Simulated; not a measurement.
# CH₃BClN: reading failed and doubtful runs

Aim: try 3 inputs for CH₃BClN as typed, read how each ends, and find what has to change.

Computed with an electronic-structure code, Gaussian basis. Level: the settings change from run to run.

### Step 1. The geometry

The structure was relaxed beforehand with PBE0-D4 in a triple-zeta def2 set.

SMILES `B/N=C\Cl`, 7 atoms, charge 0, spin multiplicity 1.

Atoms are counted from 1 here; the program's logs count them from 0.

Bond lengths: B1–N2 1.362 Å, B1–H5 1.195 Å, B1–H6 1.195 Å, N2–C3 1.226 Å, C3–Cl4 1.745 Å, C3–H7 1.088 Å. Angles: N2–B1–H5 118.6°, N2–B1–H6 118.6°, H5–B1–H6 122.7°, B1–N2–C3 176.1°, N2–C3–Cl4 123.5°, N2–C3–H7 125.0°, Cl4–C3–H7 111.5°.

Coordinates:

```mol
CH3BClN
  3D, bonds by distance, orders not assigned

  7  6  0  0  0  0  0  0  0  0999 V2000
   -0.1968    1.3293   -0.1773 B   0  0
   -0.1153   -0.0143    0.0282 N   0  0
    0.0387   -1.2193    0.1901 C   0  0
    1.5531   -2.0433   -0.0824 Cl  0  0
   -0.5129    1.7248   -1.2603 H   0  0
    0.0312    2.0638    0.7379 H   0  0
   -0.7368   -1.9090    0.5179 H   0  0
  1  2  8  0
  2  3  8  0
  3  4  8  0
  1  5  8  0
  1  6  8  0
  3  7  8  0
M  END
```

### Step 2. Attempt 1

Input file in.yaml:

```yaml
crystal:
  periodic: [false, false, false]
  atoms:
    - {symbol: B, position_ang: [-0.196794, 1.329311, -0.177313]}
    - {symbol: N, position_ang: [-0.115287, -0.014285, 0.028246]}
    - {symbol: C, position_ang: [0.038659, -1.219328, 0.190143]}
    - {symbol: Cl, position_ang: [1.553074, -2.043321, -0.082352]}
    - {symbol: H, position_ang: [-0.512863, 1.724755, -1.260279]}
    - {symbol: H, position_ang: [0.031185, 2.063831, 0.737864]}
    - {symbol: H, position_ang: [-0.736774, -1.908965, 0.517890]}
basis:
  gaussian: {orbitals: def2-TZVPP, final_grid: {core_spheres: 1, valence_spheres: 1, degree: 1}}
total_charge: 1
magnetization: {spin_polarized: true, initial_magnetization: 1}
hamiltonian: {xc: {name: wB97M-V}}
```

Command:

```bash
$ dft run in.yaml --threads 2 --pin off --events-out ev --progress --plain --max-ram 4352MiB
```

The program printed, cut to the lines that bear on the results:

```text
Functional definition: wB97M-V
  name "wB97M-V"
  cite "Mardirossian & Head-Gordon, J. Chem. Phys. 144, 214110 (2016) doi:10.1063/1.4952647"
  cite "Becke, J. Chem. Phys. 107, 8554 (1997) doi:10.1063/1.475007"
  cite "Vydrov & Van Voorhis, J. Chem. Phys. 133, 244103 (2010) doi:10.1063/1.3521275"
  # Of w^i u^j: cxij and so on, Table III.
[...]
  gx(w, u) = 1 - cx + cx01*u + cx10*w
  gss(w, u) = css00 + css04*u^4 + css10*w + css20*w^2 + css43*w^4*u^3
  gos(w, u) = cos00 + cos10*w + (cos20 + cos21*u)*w^2 + (cos60 + cos61*u)*w^6
[...]
      + integral(e_c_pw_mod_opposite_spin*gos(b97_w_opposite, b97_u_opposite)) + vv10(b, c)
991 factors; their error is unknown
219 factors; integrals over basis functions are off by at most 2.8e-5 eV
[...]
a density is far from that of the atoms, so the factors are made again for it
1297 factors; integrals over basis functions are off by at most 1.0e-3 eV
236 factors; integrals over basis functions are off by at most 1.1e-5 eV
mean field -15833.24706771 eV, -581.8610975781 hartree, gradient 7.1e-6 eV, S^2 0.760036; 0 other end points of the search recorded, 0 dependent functions left out
reference -15833.24730899 eV, -581.8611064449 hartree; 19, 18 occupied and 158, 159 virtual orbitals, 1297 factors
Total energy: -15833.24730899 eV, -581.8611064449 hartree
```

Run time: 76 s. Hardware: 2 threads of Intel Xeon Platinum 8559C, shared host; peak memory 0.61 GiB.

What is wrong: It ended without an error, which proves nothing about the input. The integration grid is far too coarse. It also asks for charge 1 and multiplicity 2, another species or state than the molecule above. Its energy carries the error of the grid. Fix: drop final_grid and take the default grid, and set charge and spin to those of the species named.

### Step 3. Attempt 2

Input file in.yaml:

```yaml
crystal:
  periodic: [false, false, false]
  atoms:
    - {symbol: B, position_ang: [-0.196794, 1.329311, -0.177313]}
    - {symbol: N, position_ang: [-0.115287, -0.014285, 0.028246]}
    - {symbol: C, position_ang: [0.038659, -1.219328, 0.190143]}
    - {symbol: Cl, position_ang: [1.553074, -2.043321, -0.082352]}
    - {symbol: H, position_ang: [-0.512863, 1.724755, -1.260279]}
    - {symbol: H, position_ang: [0.031185, 2.063831, 0.737864]}
    - {symbol: H, position_ang: [-0.736774, -1.908965, 0.517890]}
basis:
  gaussian: {orbitals: def2-mTZVPP, fitting: {mean_field: def2-universal-jkfit}}
hamiltonian: {xc: {name: TPSS}}
scf: {lower_state_search: full}
```

The command is unchanged.

The program printed:

```text
Error: YAML parse error: error: line 13 column 19: hamiltonian.xc: no functional is named "TPSS"; the names, which are not case-sensitive, are SVWN5, SPW92, PBE, PBE0, PBEsol, revPBE, revPBE0, RPBE, rPW86-PBE, HSE06, wPBEh, LC-wPBE, HISS, HF, BLYP, B3LYP, B3LYP5, BHLYP, CAM-B3LYP, r2SCAN, r2SCANh, r2SCAN0, r2SCAN50, B97, wB97, wB97X, wB97X-V, B97M-V, wB97M-V, B2PLYP, B2GP-PLYP, PBE0-DH, PBE-QIDH
  --> <input>:13:19
   |
11 | basis:
12 |   gaussian: {orbitals: def2-mTZVPP, fitting: {mean_field: def2-universal-jkfit}}
13 | hamiltonian: {xc: {name: TPSS}}
   |                   ^ hamiltonian.xc: no functional is named "TPSS"; the names, which are not case-sensitive, are SVWN5, SPW92, PBE, PBE0, PBEsol, revPBE, revPBE0, RPBE, rPW86-PBE, HSE06, wPBEh, LC-wPBE, HISS, HF, BLYP, B3LYP, B3LYP5, BHLYP, CAM-B3LYP, r2SCAN, r2SCANh, r2SCAN0, r2SCAN50, B97, wB97, wB97X, wB97X-V, B97M-V, wB97M-V, B2PLYP, B2GP-PLYP, PBE0-DH, PBE-QIDH
14 | scf: {lower_state_search: full}
   |
```

It took 0.05 s on 2 threads of Intel Xeon Platinum 8559C, shared host.

**Diagnosis.** The program refused the input. The method's name isn't one that the program takes here. Cure: name a functional that the program knows.

### Step 4. Attempt 3

Input file in.yaml:

```yaml
crystal:
  periodic: [true, true, true]
  atoms:
    - {symbol: B, position_ang: [-0.196794, 1.329311, -0.177313]}
    - {symbol: N, position_ang: [-0.115287, -0.014285, 0.028246]}
    - {symbol: C, position_ang: [0.038659, -1.219328, 0.190143]}
    - {symbol: Cl, position_ang: [1.553074, -2.043321, -0.082352]}
    - {symbol: H, position_ang: [-0.512863, 1.724755, -1.260279]}
    - {symbol: H, position_ang: [0.031185, 2.063831, 0.737864]}
    - {symbol: H, position_ang: [-0.736774, -1.908965, 0.517890]}
basis:
  gaussian: {orbitals: 6-31G}
hamiltonian: {xc: {name: r2SCAN50}}
output: {forces: true}
```

The command is unchanged.

The program printed:

```text
Error: YAML parse error: error: line 2 column 3: crystal: missing field `lattice` (a structure is typed as `lattice` and `atoms`, a molecule's as `atoms` in Å alone, or read from a run's directory, `checkpoint`)
 --> <input>:2:3
  |
1 | crystal:
2 |   periodic: [true, true, true]
  |   ^ crystal: missing field `lattice` (a structure is typed as `lattice` and `atoms`, a molecule's as `atoms` in Å alone, or read from a run's directory, `checkpoint`)
3 |   atoms:
4 |     - {symbol: B, position_ang: [-0.196794, 1.329311, -0.177313]}
  |
```

It took 0.05 s on 2 threads of Intel Xeon Platinum 8559C, shared host.

What is wrong: The program refused the input. The molecule is marked periodic without a cell. To mend it, set periodic to false, or give a lattice.

### Step 5. Summary

```csv
attempt,level,ended,cause,time
1,wB97M-V/def2-TZVPP,converged,the integration grid is far too coarse,76 s
2,TPSS/def2-mTZVPP,refused,the method's name isn't one that the program takes here,0.05 s
3,r2SCAN50/6-31G,refused,the molecule is marked periodic without a cell,0.05 s
```

1 converged, 2 refused. A refusal costs next to no computing time. The dangerous case is the input that converges on a wrong geometry, charge, spin, basis or grid: often only a look at the input shows it.
